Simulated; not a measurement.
**In (100): surface energy and levels**

The task, for In: find the bulk's equilibrium cell, then cut the (100) surface, relax it and get its surface energy and levels.

Program: an electronic-structure code. Level of theory: DFT r2SCAN, scalar-relativistic, plane waves, PAW. These are calculated values, not measurements.

**1. The system as given**

The structure is tetragonal, space group I4/mmm (No. 139). Conventional cell: a = 3.251 Å, b = 3.251 Å, c = 4.947 Å, α = 90.00°, β = 90.00°, γ = 90.00°. In (site symmetry 4/mmm) has 12 In at 3.25 to 3.38 Å as nearest neighbours.

As a file:

```cif
data_structure
_symmetry_space_group_name_H-M 'P 1'
_symmetry_Int_Tables_number 1
_cell_length_a 3.3769
_cell_length_b 3.3769
_cell_length_c 3.3769
_cell_angle_alpha 122.453
_cell_angle_beta 122.453
_cell_angle_gamma 85.801
_cell_volume 26.14
loop_
_atom_site_label
_atom_site_type_symbol
_atom_site_fract_x
_atom_site_fract_y
_atom_site_fract_z
_atom_site_occupancy
In1 In 0.00000 0.00000 0.00000 1
```

Source of the structure: the Crystallography Open Database.

**2. A first look at the start**

input.yaml reads:

```yaml
crystal:
  lattice:
    - [-1.62547, 1.62547, 2.4737]
    - [1.62547, -1.62547, 2.4737]
    - [1.62547, 1.62547, -2.4737]
  atoms:
    - { symbol: In, position: [0.0, 0.0, 0.0] }
basis:
  ecutwfc: 500
kpoints:
  mp_grid: { grid: [8, 8, 8] }
hamiltonian:
  xc: r2scan
scf:
  occupations: { method: gaussian, width: 0.1 }
output:
  forces: true
  stress: true
  eigenvalues: true
```

Command:

```console
$ dft run input.yaml --threads 2 --pin off --max-ram 5120MiB --backend cpu --events-out ev --progress --plain --runs-dir out
```

Output (excerpt; [...] marks lines left out):

```text
Warning: RAYON_NUM_THREADS=2 ignored (pool sized by the plan → 2); use --threads N
[...]
Pseudopotentials: kind: paw
Pseudopotential: In, paw, valence charge 13, recommended cutoff 500 eV (meta_gga), In.paw
Functional definition: r2SCAN
[...]
Crystal: 1 atoms, lattice volume = 26.144 Å³
Basis set: ecut = 500 eV, 641 PW (Γ), exchange–correlation on 100×100×100 points (64 copies of the dense FFT grid, shifted against one another)
Bands: 11, of which v1, the nominal top of the filled ones, is band 7 counted from 1 (6 counted from 0)
Symmetry: 16 space group operations
Space group: I4/mmm (ITA 139), of the structure as read, at distance tolerance 3.0e-5 Å
k-points: 59 of 512
[...]
SCF iter   6: F=-5611.813683 eV  HF=-5611.813683 eV  |F-HF|=1.24e-10  |Δ(HF+E_count)|=   3.16e-8  Δρ=8.91e-7  dr2=1.61e-10  dr2_τ=1.97e-11  ethr=9.89e-11  ⟨swp⟩=4.9  Hψ=2556  notcnv=0
[...]
SCF converged after 6 iterations
Free energy (F): -5611.813683 eV
[...]
E sigma→0 (E₀):  -5611.813022 eV
Entropy (-TS):   -0.001320 eV (-1.320 meV/atom)
Fermi energy:    10.263238 eV
[...]
--- Forces (eV/Å), atoms counted from 1 ---
  atom   1  In    -0.00000000     0.00000000     0.00000000
[...]
--- Stress (GPa, compression-positive) ---
       -1.610806      -0.000000      -0.000000
       -0.000000      -1.610806       0.000000
       -0.000000       0.000000       3.311269
  P = ⅓ Tr σ = 0.0299 GPa (0.299 kbar)
--- Band table (eV; the first three rows and the last of 59) ---
  k-point 0: bands = ["-5.1367", "-5.0223", "-5.0223", "-4.9399", "-4.8318", "0.1799", "21.3783", "21.3783", "21.6026", "22.3597", "24.7186"]
[...]
```

It took 1.9 s on 2 threads of AMD EPYC 7R43 (Zen 3), shared host; peak memory 0.42 GiB.

Read-out: pressure 0.0 GPa, largest force 0.00 eV/Å, gap on this mesh none (metal). The gap decides the next run's mesh: 18×18×18 points.

(Continued in part 2 of 4.)
